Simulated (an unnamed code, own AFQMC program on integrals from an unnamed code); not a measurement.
**BGe (doublet): quantum Monte Carlo beside coupled cluster at distance Ge1–B2 = 3.139 Å, 6-31G**

How near does AFQMC come to the top of the ladder for BGe (doublet)?

Program: unnamed code, Gaussian basis, and an in-house AFQMC program on its integrals; all values are calculated. Level of theory: 6-31G, frozen cores. These are calculated values, not measurements.

The runs, in order: Full CI; PBE (unrestricted); r2SCAN (unrestricted); CCSD(T) on ROHF; PBE0 (unrestricted); B3LYP (unrestricted); Full CI; wB97M-V (unrestricted); B2PLYP (unrestricted); Full CI (quartet); CCSDT(Q) on ROHF; CCSDTQ on ROHF; Phaseless AFQMC, CISD trial on ROHF; Phaseless AFQMC, single-determinant trial on ROHF; CCSD(T) on UHF; CCSDT(Q) on UHF; CCSDTQ on UHF; Phaseless AFQMC, single-determinant trial on UHF.

13 further runs of the same task are left out: 2 for a known fault of the program, 11 that didn't finish.

### 1 What is computed

The geometry derives from a PBE0/def2-TZVP stationary point (not a proven minimum). One bond is set to the value named and the two fragments are kept rigid. No spin-orbit coupling is included. The filled d shell of Ge may be among the frozen orbitals whatever the setting's name suggests; the logs give the count.

2 atoms, charge 0, spin multiplicity 2.

Atoms are counted from 1 here; the program's logs count them from 0.

No contacts short enough for the rule that draws bonds.

As a file:

```xyz
2
charge 0, multiplicity 2
Ge    0.00000    0.00000    0.00000
B     0.00000    0.00000    3.13900
```

### 2 Full CI

in.yaml

```yaml
crystal:
  periodic: [false, false, false]
  atoms:
    - {symbol: Ge, position_ang: [0.000000, 0.000000, 0.000000]}
    - {symbol: B, position_ang: [0.000000, 0.000000, 3.139000]}
basis:
  gaussian: {orbitals: 6-31G}
magnetization: {spin_polarized: false, initial_magnetization: 1}
correlation: {method: fci, electrons: outside_noble_gas}
```

Command:

```console
$ dft run in.yaml --threads 1 --pin off --events-out ev --progress --plain --max-ram 16896MiB --backend cuda --devices 0, --max-vram 18GiB
```

What it wrote (excerpt; [...] marks lines left out):

```text
Functional definition: HF
  name "HF"
  cite "Fock, Z. Phys. 61, 126 (1930) doi:10.1007/BF01340294"
  parent pbe
[...]
609 factors; integrals over basis functions are off by at most 1.6e-7 eV
[...]
mean field -57129.76137091 eV, -2099.4800064379 hartree, gradient 2.6e-6 eV, S^2 0.750000; 15 other end points of the search recorded, 0 dependent functions left out
[...]
determinant -57129.76137091 eV, -2099.4800064379 hartree, with singles and doubles -57132.83539174 eV, -2099.5929746195 hartree
determinant -57129.39542754 eV, -2099.4665582670 hartree, with singles and doubles -57132.04040116 eV, -2099.5637592546 hartree
determinant -57129.07343674 eV, -2099.4547253233 hartree, with singles and doubles -57131.16402325 eV, -2099.5315529606 hartree
determinant -57128.09974417 eV, -2099.4189427816 hartree, with singles and doubles -57132.28301189 eV, -2099.5726750345 hartree
unrestricted determinant -57130.84458703 eV, -2099.5198138962 hartree, S^2 1.7619
15 core orbitals not correlated: weight in the atoms' cores, before any rotation towards them, 1.000 or more for the frozen orbitals, at most 0.000 for the correlated occupied ones
reference -57129.76137091 eV, -2099.4800064379 hartree; 4, 3 occupied and 19, 20 virtual orbitals, 609 factors
state -57132.96147193 eV, -2099.5976079811 hartree
Total energy: -57132.96147193 eV, -2099.5976079811 hartree
```

Run time: 29 s. Hardware: 1 × NVIDIA H100 80GB HBM3 with 1 thread of AMD EPYC 7R13 (Zen 3), shared host; peak host memory 1.6 GiB.

From the report: 3,920,660 determinants, symmetry B1.

### 3 PBE (unrestricted)

in.yaml

```yaml
crystal:
  periodic: [false, false, false]
  atoms:
    - {symbol: Ge, position_ang: [0.000000, 0.000000, 0.000000]}
    - {symbol: B, position_ang: [0.000000, 0.000000, 3.139000]}
basis:
  gaussian: {orbitals: 6-31G}
magnetization: {spin_polarized: true, initial_magnetization: 1}
hamiltonian: {xc: {name: PBE}}
output: {orbitals: {seedname: orbitals}}
```

Command:

```console
$ dft run in.yaml --threads 1 --pin off --events-out ev --progress --plain --max-ram 5632MiB --backend cpu
```

What it wrote (excerpt; [...] marks lines left out):

```text
Functional definition: PBE
  name "PBE"
  cite "Perdew, Burke & Ernzerhof, Phys. Rev. Lett. 77, 3865 (1996) doi:10.1103/PhysRevLett.77.3865"
  parent pbe
[...]
376 factors; integrals over basis functions are off by at most 5.8e-4 eV
[...]
mean field -57168.21475589 eV, -2100.8931422713 hartree, gradient 1.1e-6 eV, S^2 1.572395; 23 other end points of the search recorded, 0 dependent functions left out
reference -57168.21478683 eV, -2100.8931434081 hartree; 19, 18 occupied and 19, 20 virtual orbitals, 376 factors
Total energy: -57168.21478683 eV, -2100.8931434081 hartree
```

It took 7 s on 1 thread of AMD EPYC 7R13 (Zen 3), shared host; peak memory 1.6 GiB.

From the report: ⟨S²⟩ of the determinant 1.572 (pure doublet: 0.75). The determinant is far from a pure spin state, so its energy mixes those of several spin states (harmless only where they are near-degenerate, as at dissociation).

### 4 r2SCAN (unrestricted)

Edit in.yaml of step 3 so:

```diff
@@ -8,3 +8,2 @@
 magnetization: {spin_polarized: true, initial_magnetization: 1}
-hamiltonian: {xc: {name: PBE}}
-output: {orbitals: {seedname: orbitals}}
+hamiltonian: {xc: {name: r2SCAN}}
```

The command is unchanged.

What it wrote (excerpt; [...] marks lines left out):

```text
Functional definition: r2SCAN
  name "r2SCAN"
  cite "Furness, Kaplan, Ning, Perdew & Sun, J. Phys. Chem. Lett. 11, 8208 (2020) doi:10.1021/acs.jpclett.0c02405"
  cite "Furness, Kaplan, Ning, Perdew & Sun, J. Phys. Chem. Lett. 11, 9248 (2020) doi:10.1021/acs.jpclett.0c03077"
  parent r2scan
[...]
376 factors; integrals over basis functions are off by at most 5.8e-4 eV
[...]
mean field -57176.69332895 eV, -2101.2047240842 hartree, gradient 3.7e-6 eV, S^2 1.628093; 18 other end points of the search recorded, 0 dependent functions left out
reference -57176.69334017 eV, -2101.2047244964 hartree; 19, 18 occupied and 19, 20 virtual orbitals, 376 factors
Total energy: -57176.69334017 eV, -2101.2047244964 hartree
```

Run time: 19 s. Hardware: 1 thread of AMD EPYC 7R13 (Zen 3), shared host; peak memory 1.6 GiB.

From the report: ⟨S²⟩ of the determinant 1.628 (pure doublet: 0.75). The determinant is far from a pure spin state, so its energy mixes those of several spin states (harmless only where they are near-degenerate, as at dissociation).

### 5 CCSD(T) on ROHF

in.yaml

```yaml
crystal:
  periodic: [false, false, false]
  atoms:
    - {symbol: Ge, position_ang: [0.000000, 0.000000, 0.000000]}
    - {symbol: B, position_ang: [0.000000, 0.000000, 3.139000]}
basis:
  gaussian: {orbitals: 6-31G}
magnetization: {spin_polarized: false, initial_magnetization: 1}
correlation: {method: ccsd_t, electrons: outside_noble_gas, hamiltonian_folder: ham}
```

Command:

```console
$ dft run in.yaml --threads 1 --pin off --events-out ev --progress --plain --max-ram 16896MiB --backend cuda --devices 0, --max-vram 18GiB
```

What it wrote (excerpt; [...] marks lines left out):

```text
Functional definition: HF
  name "HF"
  cite "Fock, Z. Phys. 61, 126 (1930) doi:10.1007/BF01340294"
  parent pbe
[...]
376 factors; integrals over basis functions are off by at most 5.8e-4 eV
[...]
mean field -57129.76133909 eV, -2099.4800052686 hartree, gradient 2.4e-6 eV, S^2 0.750000; 17 other end points of the search recorded, 0 dependent functions left out
[...]
15 core orbitals not correlated: weight in the atoms' cores, before any rotation towards them, 1.000 or more for the frozen orbitals, at most 0.000 for the correlated occupied ones
reference -57129.76133909 eV, -2099.4800052686 hartree; 4, 3 occupied and 19, 20 virtual orbitals, 376 factors
second order -1.91187076 eV of doubles, -0.01143311 eV of singles
cycle   1  -3.07940672 eV  change   -1.6e-6 eV  update   3.6e-6
perturbative correction -0.07861180 eV, -0.0028889303 hartree
Total energy: -57132.91935761 eV, -2099.5960603086 hartree
```

Wall time 28 s (1 × NVIDIA H100 80GB HBM3 with 1 thread of AMD EPYC 7R13 (Zen 3), shared host); peak host memory 1.6 GiB.

From the report: correlation -3.1580 eV; T1 0.042; largest double amplitude 0.30.

This run also writes the integrals to the folder ham.

### 6 PBE0 (unrestricted)

in.yaml

```yaml
crystal:
  periodic: [false, false, false]
  atoms:
    - {symbol: Ge, position_ang: [0.000000, 0.000000, 0.000000]}
    - {symbol: B, position_ang: [0.000000, 0.000000, 3.139000]}
basis:
  gaussian: {orbitals: 6-31G}
magnetization: {spin_polarized: true, initial_magnetization: 1}
hamiltonian: {xc: {name: PBE0}}
output: {orbitals: {seedname: orbitals}}
```

Command:

```console
$ dft run in.yaml --threads 1 --pin off --events-out ev --progress --plain --max-ram 5632MiB --backend cpu
```

What it wrote (excerpt; [...] marks lines left out):

```text
Functional definition: PBE0
  name "PBE0"
  cite "Adamo & Barone, J. Chem. Phys. 110, 6158 (1999) doi:10.1063/1.478522"
  cite "Perdew, Burke & Ernzerhof, Phys. Rev. Lett. 77, 3865 (1996) doi:10.1103/PhysRevLett.77.3865"
  parent pbe
[...]
376 factors; integrals over basis functions are off by at most 5.8e-4 eV
[...]
mean field -57169.71783365 eV, -2100.9483793602 hartree, gradient 9.7e-6 eV, S^2 1.556100; 14 other end points of the search recorded, 0 dependent functions left out
reference -57169.71785638 eV, -2100.9483801953 hartree; 19, 18 occupied and 19, 20 virtual orbitals, 376 factors
Total energy: -57169.71785638 eV, -2100.9483801953 hartree
```

It took 7 s on 1 thread of AMD EPYC 7R13 (Zen 3), shared host; peak memory 1.6 GiB.

From the report: ⟨S²⟩ of the determinant 1.556 (pure doublet: 0.75). The determinant is far from a pure spin state, so its energy mixes those of several spin states (harmless only where they are near-degenerate, as at dissociation).

### 7 B3LYP (unrestricted)

Edit in.yaml of step 6 so:

```diff
@@ -8,3 +8,2 @@
 magnetization: {spin_polarized: true, initial_magnetization: 1}
-hamiltonian: {xc: {name: PBE0}}
-output: {orbitals: {seedname: orbitals}}
+hamiltonian: {xc: {name: B3LYP}}
```

The command is unchanged.

What it wrote (excerpt; [...] marks lines left out):

```text
Functional definition: B3LYP
  name "B3LYP"
  cite "Stephens, Devlin, Chabalowski & Frisch, J. Phys. Chem. 98, 11623 (1994) doi:10.1021/j100096a001"
  cite "Becke, Phys. Rev. A 38, 3098 (1988) doi:10.1103/PhysRevA.38.3098"
  cite "Lee, Yang & Parr, Phys. Rev. B 37, 785 (1988) doi:10.1103/PhysRevB.37.785"
  cite "Vosko, Wilk & Nusair, Can. J. Phys. 58, 1200 (1980) doi:10.1139/p80-159"
[...]
376 factors; integrals over basis functions are off by at most 5.8e-4 eV
[...]
mean field -57179.32332855 eV, -2101.3013747867 hartree, gradient 5.1e-6 eV, S^2 1.511268; 18 other end points of the search recorded, 0 dependent functions left out
reference -57179.32352047 eV, -2101.3013818399 hartree; 19, 18 occupied and 19, 20 virtual orbitals, 376 factors
Total energy: -57179.32352047 eV, -2101.3013818399 hartree
```

Run time: 7 s. Hardware: 1 thread of AMD EPYC 7R13 (Zen 3), shared host; peak memory 1.6 GiB.

From the report: ⟨S²⟩ of the determinant 1.511 (pure doublet: 0.75). The determinant is far from a pure spin state, so its energy mixes those of several spin states (harmless only where they are near-degenerate, as at dissociation).

### 8 Full CI

in.yaml

```yaml
hamiltonian:
  integrals:
    folder: ../ham
correlation: {method: fci}
```

Command:

```console
$ dft run in.yaml --threads 1 --pin off --events-out ev --progress --plain --max-ram 16896MiB --backend cuda --devices 0, --max-vram 18GiB
```

What it wrote:

```text
Functional definition: HF
  name "HF"
  cite "Fock, Z. Phys. 61, 126 (1930) doi:10.1007/BF01340294"
  parent pbe
  exchange = exact_x
  correlation = 0
reference -57129.76133909 eV, -2099.4800052686 hartree; 4, 3 occupied and 19, 20 virtual orbitals, 376 factors
state -57133.27122913 eV, -2099.6089913484 hartree
Total energy: -57133.27122913 eV, -2099.6089913484 hartree
```

It took 22 s on 1 × NVIDIA H100 80GB HBM3 with 1 thread of AMD EPYC 7R13 (Zen 3), shared host; peak host memory 1.6 GiB.

From the report: 3,919,700 determinants.

### 9 wB97M-V (unrestricted)

in.yaml

```yaml
crystal:
  periodic: [false, false, false]
  atoms:
    - {symbol: Ge, position_ang: [0.000000, 0.000000, 0.000000]}
    - {symbol: B, position_ang: [0.000000, 0.000000, 3.139000]}
basis:
  gaussian: {orbitals: 6-31G}
magnetization: {spin_polarized: true, initial_magnetization: 1}
hamiltonian: {xc: {name: wB97M-V}}
output: {orbitals: {seedname: orbitals}}
```

Command:

```console
$ dft run in.yaml --threads 1 --pin off --events-out ev --progress --plain --max-ram 5632MiB --backend cpu
```

What it wrote (excerpt; [...] marks lines left out):

```text
Functional definition: wB97M-V
  name "wB97M-V"
  cite "Mardirossian & Head-Gordon, J. Chem. Phys. 144, 214110 (2016) doi:10.1063/1.4952647"
  cite "Becke, J. Chem. Phys. 107, 8554 (1997) doi:10.1063/1.475007"
  cite "Vydrov & Van Voorhis, J. Chem. Phys. 133, 244103 (2010) doi:10.1063/1.3521275"
  # Of w^i u^j: cxij and so on, Table III.
[...]
  gx(w, u) = 1 - cx + cx01*u + cx10*w
[...]
376 factors; integrals over basis functions are off by at most 5.8e-4 eV
103 factors; integrals over basis functions are off by at most 3.3e-5 eV
[...]
mean field -57174.42826711 eV, -2101.1214845969 hartree, gradient 5.8e-6 eV, S^2 1.664508; 12 other end points of the search recorded, 0 dependent functions left out
reference -57174.42829781 eV, -2101.1214857250 hartree; 19, 18 occupied and 19, 20 virtual orbitals, 376 factors
Total energy: -57174.42829781 eV, -2101.1214857250 hartree
```

It took 22 s on 1 thread of AMD EPYC 7R13 (Zen 3), shared host; peak memory 1.6 GiB.

From the report: ⟨S²⟩ of the determinant 1.665 (pure doublet: 0.75). The determinant is far from a pure spin state, so its energy mixes those of several spin states (harmless only where they are near-degenerate, as at dissociation).

### 10 B2PLYP (unrestricted)

Edit in.yaml of step 9 so:

```diff
@@ -8,3 +8,3 @@
 magnetization: {spin_polarized: true, initial_magnetization: 1}
-hamiltonian: {xc: {name: wB97M-V}}
-output: {orbitals: {seedname: orbitals}}
+hamiltonian: {xc: {name: B2PLYP}}
+correlation: {electrons: outside_noble_gas}
```

The command is unchanged.

What it wrote (excerpt; [...] marks lines left out):

```text
Functional definition: B2PLYP
  name "B2PLYP"
  cite "Grimme, J. Chem. Phys. 124, 034108 (2006) doi:10.1063/1.2148954"
  cite "Becke, Phys. Rev. A 38, 3098 (1988) doi:10.1103/PhysRevA.38.3098"
  cite "Lee, Yang & Parr, Phys. Rev. B 37, 785 (1988) doi:10.1103/PhysRevB.37.785"
[...]
376 factors; integrals over basis functions are off by at most 5.8e-4 eV
[...]
mean field -57165.08592799 eV, -2100.7781599665 hartree, gradient 1.4e-6 eV, S^2 1.755342; 12 other end points of the search recorded, 0 dependent functions left out
15 core orbitals not correlated: weight in the atoms' cores, before any rotation towards them, 1.000 or more for the frozen orbitals, at most 0.000 for the correlated occupied ones
reference -57165.08604568 eV, -2100.7781642918 hartree; 4, 3 occupied and 19, 20 virtual orbitals, 376 factors
second order -1.69195981 eV of doubles, -0.00000000 eV of singles
Total energy: -57165.54287483 eV, -2100.7949524533 hartree
```

Wall time 6.5 s (1 thread of AMD EPYC 7R13 (Zen 3), shared host); peak memory 1.6 GiB.

From the report: ⟨S²⟩ of the determinant 1.755 (pure doublet: 0.75). The determinant is far from a pure spin state, so its energy mixes those of several spin states (harmless only where they are near-degenerate, as at dissociation).

### 11 Full CI (quartet)

in.yaml

```yaml
crystal:
  periodic: [false, false, false]
  atoms:
    - {symbol: Ge, position_ang: [0.000000, 0.000000, 0.000000]}
    - {symbol: B, position_ang: [0.000000, 0.000000, 3.139000]}
basis:
  gaussian: {orbitals: 6-31G}
magnetization: {spin_polarized: false, initial_magnetization: 3}
correlation: {method: fci, electrons: outside_noble_gas}
```

Command:

```console
$ dft run in.yaml --threads 1 --pin off --events-out ev --progress --plain --max-ram 16896MiB --backend cuda --devices 0, --max-vram 18GiB
```

What it wrote (excerpt; [...] marks lines left out):

```text
Functional definition: HF
  name "HF"
  cite "Fock, Z. Phys. 61, 126 (1930) doi:10.1007/BF01340294"
  parent pbe
[...]
609 factors; integrals over basis functions are off by at most 1.6e-7 eV
[...]
mean field -57130.94997905 eV, -2099.5236869814 hartree, gradient 2.8e-6 eV, S^2 3.750000; 21 other end points of the search recorded, 0 dependent functions left out
[...]
determinant -57130.45867955 eV, -2099.5056320578 hartree, with singles and doubles -57132.41309304 eV, -2099.5774554286 hartree
15 core orbitals not correlated: weight in the atoms' cores, before any rotation towards them, 1.000 or more for the frozen orbitals, at most 0.000 for the correlated occupied ones
reference -57130.94997905 eV, -2099.5236869814 hartree; 5, 2 occupied and 18, 21 virtual orbitals, 609 factors
state -57133.27390919 eV, -2099.6090898389 hartree
Total energy: -57133.27390919 eV, -2099.6090898389 hartree
```

Run time: 20 s. Hardware: 1 × NVIDIA H100 80GB HBM3 with 1 thread of AMD EPYC 7R13 (Zen 3), shared host; peak host memory 1.6 GiB.

From the report: 2,136,974 determinants, symmetry A2.

### 12 CCSDT(Q) on ROHF

in.yaml

```yaml
crystal:
  periodic: [false, false, false]
  atoms:
    - {symbol: Ge, position_ang: [0.000000, 0.000000, 0.000000]}
    - {symbol: B, position_ang: [0.000000, 0.000000, 3.139000]}
basis:
  gaussian: {orbitals: 6-31G}
magnetization: {spin_polarized: false, initial_magnetization: 1}
correlation: {method: ccsdt_q, electrons: outside_noble_gas}
```

The command is unchanged.

What it wrote (excerpt; [...] marks lines left out):

```text
Functional definition: HF
  name "HF"
  cite "Fock, Z. Phys. 61, 126 (1930) doi:10.1007/BF01340294"
  parent pbe
[...]
609 factors; integrals over basis functions are off by at most 1.6e-7 eV
[...]
mean field -57129.76137091 eV, -2099.4800064379 hartree, gradient 2.6e-6 eV, S^2 0.750000; 17 other end points of the search recorded, 0 dependent functions left out
[...]
reference -57129.76137091 eV, -2099.4800064379 hartree; 4, 3 occupied and 19, 20 virtual orbitals, 609 factors
second order -1.91196829 eV of doubles, -0.01143133 eV of singles
cycle   1  -2.52108342 eV  change   -6.0e-1 eV  update   1.1e-1
[...]
cycle  39  -3.18760597 eV  change   -4.4e-7 eV  update   6.0e-7
perturbative correction -0.00848089 eV, -0.0003116670 hartree
Total energy: -57132.95745777 eV, -2099.5974604636 hartree
```

Run time: 31 s. Hardware: 1 × NVIDIA H100 80GB HBM3 with 1 thread of AMD EPYC 7R13 (Zen 3), shared host; peak host memory 1.6 GiB.

From the report: correlation -3.1961 eV; T1 0.044; largest double amplitude 0.31.

### 13 CCSDTQ on ROHF

Edit in.yaml of step 12 so:

```diff
@@ -8,2 +8,2 @@
 magnetization: {spin_polarized: false, initial_magnetization: 1}
-correlation: {method: ccsdt_q, electrons: outside_noble_gas}
+correlation: {method: ccsdtq, electrons: outside_noble_gas}
```

The command is unchanged.

What it wrote (excerpt; [...] marks lines left out):

```text
Functional definition: HF
  name "HF"
  cite "Fock, Z. Phys. 61, 126 (1930) doi:10.1007/BF01340294"
  parent pbe
[...]
609 factors; integrals over basis functions are off by at most 1.6e-7 eV
[...]
mean field -57129.76137091 eV, -2099.4800064379 hartree, gradient 2.6e-6 eV, S^2 0.750000; 17 other end points of the search recorded, 0 dependent functions left out
[...]
reference -57129.76137091 eV, -2099.4800064379 hartree; 4, 3 occupied and 19, 20 virtual orbitals, 609 factors
second order -1.91196829 eV of doubles, -0.01143133 eV of singles
cycle   1  -2.52108342 eV  change   -6.0e-1 eV  update   1.1e-1
[...]
cycle  47  -3.19966251 eV  change    1.3e-7 eV  update   6.5e-7
Total energy: -57132.96103342 eV, -2099.5975918661 hartree
```

Wall time 53 s (1 × NVIDIA H100 80GB HBM3 with 1 thread of AMD EPYC 7R13 (Zen 3), shared host); peak host memory 1.6 GiB.

From the report: correlation -3.1997 eV; T1 0.044; largest double amplitude 0.31.

[end of part 1 of 2]
